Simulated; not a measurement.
# Zr3TiC4: a closer look at a trial structure

This session takes a relaxed cell of Zr3TiC4 and sets out to compute bands, density of states and charges, tighten the relaxation and test it by its phonons.

Computed with an electronic-structure code (DFT PBE, scalar-relativistic, plane waves, PAW, unless a step's input says otherwise).

1 further run of the same task is left out (it didn't finish).

## 1. The starting structure

The structure is orthorhombic, space group Cmmm (No. 65). Conventional cell: a = 6.538 Å, b = 9.243 Å, c = 3.276 Å, α = 90.00°, β = 90.00°, γ = 90.00°. Around Zr (site symmetry mmm) lie 6 C at 2.36 Å. Zr (site symmetry 2/m) is surrounded by 6 C at 2.31 Å. Ti (site symmetry mmm) has 6 C at 2.27 Å as nearest neighbours. Around C (site symmetry m2m) lie 1 Ti at 2.27 Å and 5 Zr at 2.31 to 2.36 Å. Around C (site symmetry 2mm) lie 2 Ti at 2.27 Å and 4 Zr at 2.31 to 2.36 Å.

As a file:

```cif
data_structure
_symmetry_space_group_name_H-M 'Cmmm'
_symmetry_Int_Tables_number 65
_cell_length_a 6.5377
_cell_length_b 9.2430
_cell_length_c 3.2756
_cell_angle_alpha 90.000
_cell_angle_beta 90.000
_cell_angle_gamma 90.000
_cell_volume 197.94
loop_
_atom_site_label
_atom_site_type_symbol
_atom_site_symmetry_multiplicity
_atom_site_Wyckoff_symbol
_atom_site_fract_x
_atom_site_fract_y
_atom_site_fract_z
_atom_site_occupancy
Zr1 Zr 2 a 0.00000 0.00000 0.00000 1
Zr2 Zr 4 f 0.25000 0.25000 0.50000 1
Ti1 Ti 2 b 0.50000 0.00000 0.00000 1
C1 C 4 i 0.50000 0.24518 0.00000 1
C2 C 4 h 0.25966 0.00000 0.50000 1
```

It is the end of an earlier relaxation with the same method, from a generated guess; it is a trial structure. At a tolerance of 0.05 Å it has space group Cmmm (No. 65); it has 12.37 Å³/atom, an uncorrected energy of -0.80 eV/atom over the elements.

## 2. Electronic structure at the relaxed geometry

input.yaml reads:

```yaml
crystal:
  lattice:
    - [3.2688527663, -4.6215225, 0.0]
    - [3.2688527663, 4.6215225, 0.0]
    - [0.0, 0.0, 3.2755686117]
  atoms:
    - { symbol: Zr, position: [0.0, 0.0, 0.0] }
    - { symbol: Zr, position: [0.0, 0.5, 0.5] }
    - { symbol: Zr, position: [0.5, 0.0, 0.5] }
    - { symbol: Ti, position: [0.5, 0.5, 0.0] }
    - { symbol: C, position: [0.2548179215, 0.7451820785, 0.0] }
    - { symbol: C, position: [0.7451820785, 0.2548179215, 0.0] }
    - { symbol: C, position: [0.2596579751, 0.2596579751, 0.5] }
    - { symbol: C, position: [0.7403420249, 0.7403420249, 0.5] }
basis:
  ecutwfc: 420
kpoints:
  mp_grid: { grid: [8, 8, 12] }
  band_path:
    path:
      - [[0.0, 0.0, 0.0], [-0.5, 0.5, 0.0], [-0.37507214, 0.62492786, 0.0]]
      - [[0.37507214, 0.37507214, 0.0], [0.0, 0.0, 0.0], [0.0, 0.0, 0.5], [0.37507214, 0.37507214, 0.5]]
      - [[-0.37507214, 0.62492786, 0.5], [-0.5, 0.5, 0.5], [-0.5, 0.5, 0.0]]
      - [[0.0, 0.0, 0.0], [0.0, 0.5, 0.0], [0.0, 0.5, 0.5], [0.0, 0.0, 0.5], [-0.5, 0.5, 0.5]]
    npoints: 14
hamiltonian:
  xc: pbe
scf:
  occupations: { method: gaussian, width: 0.1 }
  n_extra_bands: 20
output:
  forces: true
  stress: true
  eigenvalues: true
  populations: true
  dos: { projected: true, de: 0.02, nscf_kmesh: { grid: [10, 10, 15] } }
  bader: true
  write_density: true
  write_potential: true
  elf: true
  volumetric_format: npy
```

On the command line:

```sh
$ dft run input.yaml --threads 1 --pin off --max-ram 2560MiB --backend cpu --events-out ev --progress --plain --runs-dir out
```

What it wrote:

```text
Warning: RAYON_NUM_THREADS=1 ignored (pool sized by the plan → 1); use --threads N
scf.n_extra_bands = 20 over 32 filled bands (N_el = 64.0): the run solves 52 bands
Engine: dft, aarch64-unknown-linux-gnu
Pseudopotentials: kind: paw
Pseudopotential: Zr, paw, valence charge 12, recommended cutoff 420 eV (normal), Zr.paw
Pseudopotential: Ti, paw, valence charge 12, recommended cutoff 420 eV (normal), Ti.paw
Pseudopotential: C, paw, valence charge 4, recommended cutoff 420 eV (normal), C.paw
Functional definition: PBE
  parameter kappa = 0.804
  parameter beta = 0.06672455060314922
  exchange = pbe_x(kappa = kappa, mu = beta*pi^2/3)
  correlation = pbe_c(beta = beta)
Crystal: 8 atoms, lattice volume = 98.969 Å³
Basis set: ecut = 420 eV, 1951 PW (Γ), exchange–correlation on 80×80×48 points (8 copies of the dense FFT grid, shifted against one another)
Bands: 52, of which v1, the nominal top of the filled ones, is band 32 counted from 1 (31 counted from 0)
Symmetry: 8 space group operations
Space group: Cmmm (ITA 65), of the structure as read, at distance tolerance 4.6e-5 Å
k-points: 147 of 768
Non-local potential: Zr, projectors of the file, l = 0: 3, l = 1: 2, l = 2: 2, l = 3: 2
Non-local potential: Ti, projectors of the file, l = 0: 3, l = 1: 2, l = 2: 3, l = 3: 1
Non-local potential: C, projectors of the file, l = 0: 2, l = 1: 2, l = 2: 1
PAW form: soft (Blöchl's): semilocal exchange-correlation on the pseudo side does not see the compensation charge
PAW one-centre angular grid: Zr, 590 points (default); XC on 64 Gauss nodes
PAW one-centre angular grid: Ti, 590 points (default); XC on 64 Gauss nodes
PAW one-centre angular grid: C, 110 points (default); XC on 64 Gauss nodes
Initial density: superposition of atomic densities (neutral atoms: chi_scale 0, normalization atom), corrected by the library's trained network
Initial wavefunctions: pseudopotential atomic-orbital guess
Functional: x = pbe(κ = 0.804, μ = 0.2195149727645171), c = pbe(β = 0.06672455060314922)
SCF iter   1: F=—  HF=-16061.356370 eV  |F-HF|=—  |Δ(HF+E_count)|=         —  Δρ=3.40e-3  dr2=1.70e-2  ethr=1.77e-3  ⟨swp⟩=5.0  Hψ=27554  notcnv=0  defer=507
preconditioner: auto → Kerker (q_TF=auto, 2.537 Å⁻¹)  [metal: Δε(μ)=0.013 eV  Ē_g=9.055 eV  σ=0.100 eV  W_gap=0.07  n_scr=30 (ndim 8)  ℏωp=21.1 eV  f_vac=0.000  D(μ)=1.24/eV (n_scr^D=6)]
SCF iter   2: F=—  HF=-16061.354048 eV  |F-HF|=—  |Δ(HF+E_count)|=   2.32e-3  Δρ=1.94e-3  dr2=5.97e-3  ethr=2.65e-5  ⟨swp⟩=1.2  Hψ=8990  notcnv=0  defer=669
SCF iter   3: F=—  HF=-16061.353149 eV  |F-HF|=—  |Δ(HF+E_count)|=   8.99e-4  Δρ=2.43e-4  dr2=8.86e-5  ethr=9.32e-6  ⟨swp⟩=2.0  Hψ=7097  notcnv=0  defer=669
SCF iter   4: F=—  HF=-16061.353109 eV  |F-HF|=—  |Δ(HF+E_count)|=   3.98e-5  Δρ=5.76e-5  dr2=4.79e-6  ethr=1.39e-7  ⟨swp⟩=2.0  Hψ=8899  notcnv=0  defer=669
SCF iter   5: F=—  HF=-16061.353109 eV  |F-HF|=—  |Δ(HF+E_count)|=   3.21e-7  Δρ=1.43e-5  dr2=4.01e-7  ethr=7.48e-9  ⟨swp⟩=2.0  Hψ=9216  notcnv=0  defer=669
SCF iter   6: F=-16061.353109 eV  HF=-16061.353109 eV  |F-HF|=3.60e-9  |Δ(HF+E_count)|=   4.50e-8  Δρ=2.47e-6  dr2=7.59e-9  ethr=1.56e-10  ⟨swp⟩=12.7  Hψ=45902  notcnv=0
SCF 1 converged in 6 iterations: F = -16061.353109 eV  dr2 = 7.59e-9
NSCF: frozen V_eff on 158 k-points
NSCF: frozen V_eff on 248 k-points
SCF converged after 6 iterations
Free energy (F): -16061.353109 eV
Harris-Foulkes:  -16061.353109 eV  (|F-HF|=3.60e-9)
Internal energy: -16061.346918 eV  (E = F + TS)
E sigma→0 (E₀):  -16061.350013 eV
Entropy (-TS):   -0.006191 eV (-0.774 meV/atom)
Fermi energy:    14.704884 eV
--- Per-component energies (eV) ---
  E_band       = -265.522133
  E_kinetic    = 1628.293423
  E_local      = -2604.529608  (includes V_loc(G=0)·N_el)
  E_nonlocal   = 345.333190
  E_hartree    = 868.994119
  E_xc         = -781.236833
  E_vxc        = -941.770122  (∫ρ·V_xc dr)
  E_paw        = -10300.865941  (= ΣΔE_a)
  E_vpaw       = -430.837339  (= ΣTr[D̂ρ^β])
  E_aug_tail   = 0.000203  (compensation charges beyond the density's cutoff)
  E_ewald      = -5217.335471
  E_smearing   = -0.006191  (= −TS)
  E_closure    = -0.000000  (closes the sum)
  Σ components = -16061.353109   (vs F -16061.353109, Δ=0.00e0)
--- Forces (eV/Å), atoms counted from 1 ---
  atom   1  Zr    -0.00000000    -0.00000000     0.00000000
  atom   2  Zr    -0.00000000    -0.00000000     0.00000000
  atom   3  Zr     0.00000000    -0.00000000     0.00000000
  atom   4  Ti     0.00000000    -0.00000000     0.00000000
  atom   5  C     -0.00000000    -0.00596897     0.00000000
  atom   6  C      0.00000000     0.00596897     0.00000000
  atom   7  C     -0.00690859     0.00000000     0.00000000
  atom   8  C      0.00690859    -0.00000000     0.00000000
  max |Σ_I F_I| component: 8.67e-19 eV/Å
--- Stress (GPa, compression-positive) ---
       -0.015873      -0.000000       0.000000
       -0.000000       0.006796      -0.000000
        0.000000      -0.000000      -0.003190
  P = ⅓ Tr σ = -0.0041 GPa (-0.041 kbar)
--- Band table (eV; the first three rows and the last of 147) ---
  k-point 0: bands = ["-42.1484", "-33.4038", "-33.1753", "-33.1488", "-18.4068", "-18.3854", "-18.3302", "-11.9678", "-11.7806", "-11.5078", "-11.3348", "-11.1751", "-11.0813", "-11.0507", "-11.0481", "-11.0348", "3.1797", "4.5661", "6.2681", "6.4036", "9.1887", "9.4452", "11.6706", "11.6782", "11.8953", "11.9336", "12.3559", "12.9836", "14.6770", "14.7264", "15.5843", "15.6118", "15.6275", "15.7541", "15.7782", "15.7805", "16.8761", "16.9870", "17.8363", "18.1662", "18.2852", "18.7052", "19.5063", "19.7889", "19.9460", "20.2283", "20.4569", "21.4257", "21.4824", "21.5351", "22.5602", "23.2939"]
  k-point 1: bands = ["-42.1477", "-33.4002", "-33.1735", "-33.1461", "-18.4054", "-18.3843", "-18.3389", "-11.9502", "-11.7662", "-11.5031", "-11.3671", "-11.1753", "-11.0923", "-11.0915", "-11.0700", "-11.0496", "3.2835", "4.6441", "6.2102", "6.2873", "9.3072", "9.5861", "11.7423", "11.7685", "11.9023", "11.9887", "12.3331", "12.7901", "14.4136", "14.8090", "14.8830", "15.0047", "15.0581", "15.6654", "16.1584", "16.2930", "17.2878", "17.5978", "17.7640", "18.1012", "18.3662", "19.0487", "19.4140", "19.8091", "19.8199", "20.0621", "20.3443", "21.4294", "21.8690", "21.9594", "22.7714", "23.2520"]
  k-point 2: bands = ["-42.1459", "-33.3902", "-33.1688", "-33.1386", "-18.4014", "-18.3814", "-18.3625", "-11.8994", "-11.7251", "-11.4906", "-11.4537", "-11.2048", "-11.1796", "-11.1652", "-11.1220", "-11.0520", "3.5796", "4.8623", "5.9922", "6.0559", "9.6455", "9.9793", "11.9100", "11.9467", "11.9766", "12.0926", "12.2803", "12.3141", "13.7773", "13.7998", "14.0911", "14.3211", "15.3169", "15.8208", "16.6115", "16.7947", "17.6336", "17.7080", "17.9209", "18.1758", "18.6235", "19.2249", "19.4298", "19.8049", "19.8599", "20.1531", "20.5159", "21.2770", "22.1743", "22.7467", "23.3289", "23.3615"]
  k-point 146: bands = ["-42.1383", "-33.3479", "-33.1497", "-33.1082", "-18.4611", "-18.3858", "-18.3713", "-11.9844", "-11.8743", "-11.6899", "-11.4956", "-11.3162", "-11.2780", "-11.2568", "-11.1702", "-11.0313", "4.4515", "4.6809", "6.2121", "6.4055", "9.1799", "9.4382", "11.6681", "11.7045", "11.9227", "11.9421", "12.2992", "12.3366", "12.9826", "13.0023", "14.4736", "14.7523", "14.7537", "14.9556", "17.2776", "17.6405", "17.9936", "17.9996", "18.3687", "19.4942", "19.7070", "19.7924", "20.1953", "20.2329", "20.4535", "20.6869", "21.2391", "21.4154", "21.6113", "22.4159", "23.8343", "23.9841"]
--- Löwdin populations: 8 sites ---
  site symbol       q [e]
     0     Zr     11.2495
     1     Zr     11.2664
     2     Zr     11.2664
     3     Ti     11.0670
     4      C      4.7330
     5      C      4.7330
     6      C      4.7516
     7      C      4.7516
  spilling = 0.002840 (of n_electrons = 64.000000)
--- Bader charges: 8 sites ---
  site symbol  charge [e]  shift [e]
     0     Zr      1.8623     0.0012
     1     Zr      1.8940     0.0013
     2     Zr      1.8940     0.0013
     3     Ti      1.7052     0.0008
     4      C     -1.8534     0.0012
     5      C     -1.8534     0.0012
     6      C     -1.8243     0.0011
     7      C     -1.8244     0.0011
  estimated error of the sums over rays = 8.2e-4 e
```

Run time: 2.2 min. Hardware: 1 thread of Arm Neoverse V2, shared host; peak memory 1 GiB.

By site:

```csv
atom,Löwdin electrons,Bader charge (e),Bader volume (Å³)
Zr1,11.25,+1.86,11.8
Zr2,11.27,+1.89,11.5
Zr3,11.27,+1.89,11.5
Ti4,11.07,+1.71,8.9
C5,4.73,-1.85,13.7
C6,4.73,-1.85,13.7
C7,4.75,-1.82,14.0
C8,4.75,-1.82,14.0
```

The Löwdin counts miss 0.18 of the 64 electrons, which the atomic orbitals do not span, so they are no charges.

From bands.tsv, the levels nearest the Fermi level at the path's corners, in eV from the Fermi level:

```
point  band 29  band 30  band 31  band 32  band 33  band 34  band 35  band 36
    Γ    -0.03     0.02     0.88     0.91     0.92     1.05     1.07     1.08
    Y    -0.65    -0.57    -0.47    -0.43    -0.36    -0.34     2.11     2.47
   C0    -1.57    -1.57    -1.04    -0.96     0.54     0.62     1.78     2.76
   Σ0    -1.57    -1.57    -1.04    -0.96     0.54     0.62     1.78     2.76
    Γ    -0.03     0.02     0.88     0.91     0.92     1.05     1.07     1.08
    Z    -2.41    -2.20    -2.19    -2.06     2.00     2.64     2.64     3.23
   A0    -1.91    -1.78    -0.56    -0.48     0.14     0.51     2.59     2.83
   E0    -1.91    -1.78    -0.56    -0.48     0.14     0.51     2.59     2.83
    T    -1.72    -1.70    -0.23     0.05     0.05     0.25     2.57     2.94
    Y    -0.65    -0.57    -0.47    -0.43    -0.36    -0.34     2.11     2.47
    Γ    -0.03     0.02     0.88     0.91     0.92     1.05     1.07     1.08
    S    -1.78    -1.74    -1.69    -1.68     1.28     1.64     1.76     1.95
    R    -1.81    -1.77    -1.74    -1.71     1.23     1.51     1.57     1.68
    Z    -2.41    -2.20    -2.19    -2.06     2.00     2.64     2.64     3.23
    T    -1.72    -1.70    -0.23     0.05     0.05     0.25     2.57     2.94
```

Counts of states by energy window (eV from the Fermi level), total and by projection:

```csv
from,to,total,Zr 4d,Ti 3d,C 2p
-8,-7,0.00,0.00,0.00,0.00
-7,-6,0.00,0.00,0.00,0.00
-6,-5,0.19,0.06,0.01,0.09
-5,-4,2.40,0.72,0.14,1.17
-4,-3,3.83,1.00,0.23,2.11
-3,-2,10.68,3.28,1.12,5.76
-2,-1,5.15,1.68,0.73,2.57
-1,0,1.73,0.43,0.19,1.05
0,1,1.72,0.57,0.38,0.70
1,2,3.08,1.06,1.24,0.67
2,3,5.18,2.01,2.11,0.86
3,4,6.07,2.94,1.94,0.86
4,5,5.82,3.52,0.73,1.18
5,6,6.64,4.64,0.46,1.22
```

Below -8 eV lie 40 or so more states.

The maps below are laid out on this run's own conventional cell (a, b, c = 6.538, 9.243, 3.276 Å).

Density in a lattice plane of the grid's cell (edges 6.54 and 9.24 Å, at 0.000 of the third edge), which holds Zr and Ti and C.

Ten even steps from '0' (0.12 e/Å³) to '9' (9.98 e/Å³):
```
3200000363000002
0000000000000000
0000000000000000
1000000111000000
1100000111000001
1100000010000001
0000000000000000
0000000000000000
6300000232000003
9600001323100006
6300000232000003
0000000000000000
0000000000000000
1100000010000001
1100000111000001
1000000111000000
0000000000000000
0000000000000000
3200000363000002
2310000696000013
```
Columns run along the first of these edges and rows up along the second, over one cell in 16 and 20 even steps from the bottom left corner. Atoms in the plane (fractional): Zr at (0.00, 0.00), Zr at (0.50, 0.50), Ti at (0.00, 0.50), Ti at (0.50, 0.00), C at (0.00, 0.75), C at (0.50, 0.25), C at (0.00, 0.25), C at (0.50, 0.75).

ELF in the same plane.

Ten even steps from '0' (0.00) to '9' (0.79):
```
8951212777212159
5311221131122113
6653236888632356
8995259969952599
0695259606952596
6995259989952599
8863235666532368
3112211353112211
7721215989512127
0641218808812146
7721215989512127
3112211353112211
8863235666532368
6995259989952599
0695259606952596
8995259969952599
6653236888632356
5311221131122113
8951212777212159
0881214606412188
```
Columns run along the first of these edges and rows up along the second, over one cell in 16 and 20 even steps from the bottom left corner. Atoms in the plane (fractional): Zr at (0.00, 0.00), Zr at (0.50, 0.50), Ti at (0.00, 0.50), Ti at (0.50, 0.00), C at (0.00, 0.75), C at (0.50, 0.25), C at (0.00, 0.25), C at (0.50, 0.75).

Both are smooth fields of the valence electrons: close to the nuclei they are not physical.

Maxima of ELF outside the ion cores: 0.81 in the shell around C, 0.7 Å from C.

## 3. Changing settings: hubbard.sites [{species: Ti, l: d, u_eff: 5.0}], hubbard.double_counting fll, chi_scale 0.1

input.yaml reads:

```yaml
crystal:
  lattice:
    - [3.2688527663, -4.6215225, 0.0]
    - [3.2688527663, 4.6215225, 0.0]
    - [0.0, 0.0, 3.2755686117]
  atoms:
    - { symbol: Zr, position: [0.0, 0.0, 0.0] }
    - { symbol: Zr, position: [0.0, 0.5, 0.5] }
    - { symbol: Zr, position: [0.5, 0.0, 0.5] }
    - { symbol: Ti, position: [0.5, 0.5, 0.0] }
    - { symbol: C, position: [0.2548179215, 0.7451820785, 0.0] }
    - { symbol: C, position: [0.7451820785, 0.2548179215, 0.0] }
    - { symbol: C, position: [0.2596579751, 0.2596579751, 0.5] }
    - { symbol: C, position: [0.7403420249, 0.7403420249, 0.5] }
basis:
  ecutwfc: 420
kpoints:
  mp_grid: { grid: [8, 8, 12] }
hamiltonian:
  xc: pbe
  hubbard: { sites: [{ species: Ti, l: d, u_eff: 5.0 }], double_counting: fll }
scf:
  occupations: { method: gaussian, width: 0.1 }
  initial_density: { chi_scale: 0.1 }
output:
  forces: true
  eigenvalues: true
  stress: true
```

On the command line:

```sh
$ dft run input.yaml --threads 1 --pin off --max-ram 2560MiB --backend cpu --events-out ev --progress --plain --runs-dir out
```

What it wrote (excerpt; [...] marks lines left out):

```text
Warning: RAYON_NUM_THREADS=1 ignored (pool sized by the plan → 1); use --threads N
Zr: projections on atomic orbitals take those of the free atom [Ar 3d10] 4s2 4p6 4d2 5s2, of charge +0.00 (hamiltonian.pseudopotentials.projection_atoms); the dataset's partial waves leave at most 4.4e-6 of an orbital's norm unspanned inside its sphere
[...]
  atom   5  C     -0.00000000     0.03208749     0.00000000
  atom   6  C      0.00000000    -0.03208749     0.00000000
  atom   7  C     -0.07053826    -0.00000000     0.00000000
  atom   8  C      0.07053826     0.00000000     0.00000000
[...]
--- Stress (GPa, compression-positive) ---
        1.623517      -0.000000       0.000000
       -0.000000       1.580537      -0.000000
        0.000000      -0.000000       1.810968
  P = ⅓ Tr σ = 1.6717 GPa (16.717 kbar)
--- Band table (eV; the first three rows and the last of 147) ---
[...]
Occupation matrices written to <dir>
```

Run time: 43 s. Hardware: 1 thread of Arm Neoverse V2, shared host; peak memory 1.2 GiB.

```csv
run,ending,energy change,pressure (GPa),gap (eV),force (eV/Å),cycles,time
step 2,converged,0,0.0,0.00,0.01,6,2.2 min
variant,converged,+573.5 meV/atom (U changed: no physical gain or loss),1.7,0.00,0.07,10,43 s
```

Changing the Hubbard U and start moves the energy by +573.5 meV/atom, and the pressure goes from 0.0 to 1.7 GPa and the largest force goes from 0.01 to 0.07 eV/Å. The U term adds an energy of its own, so the shift says nothing about which run is better.

(Continued in part 2 of 3.)
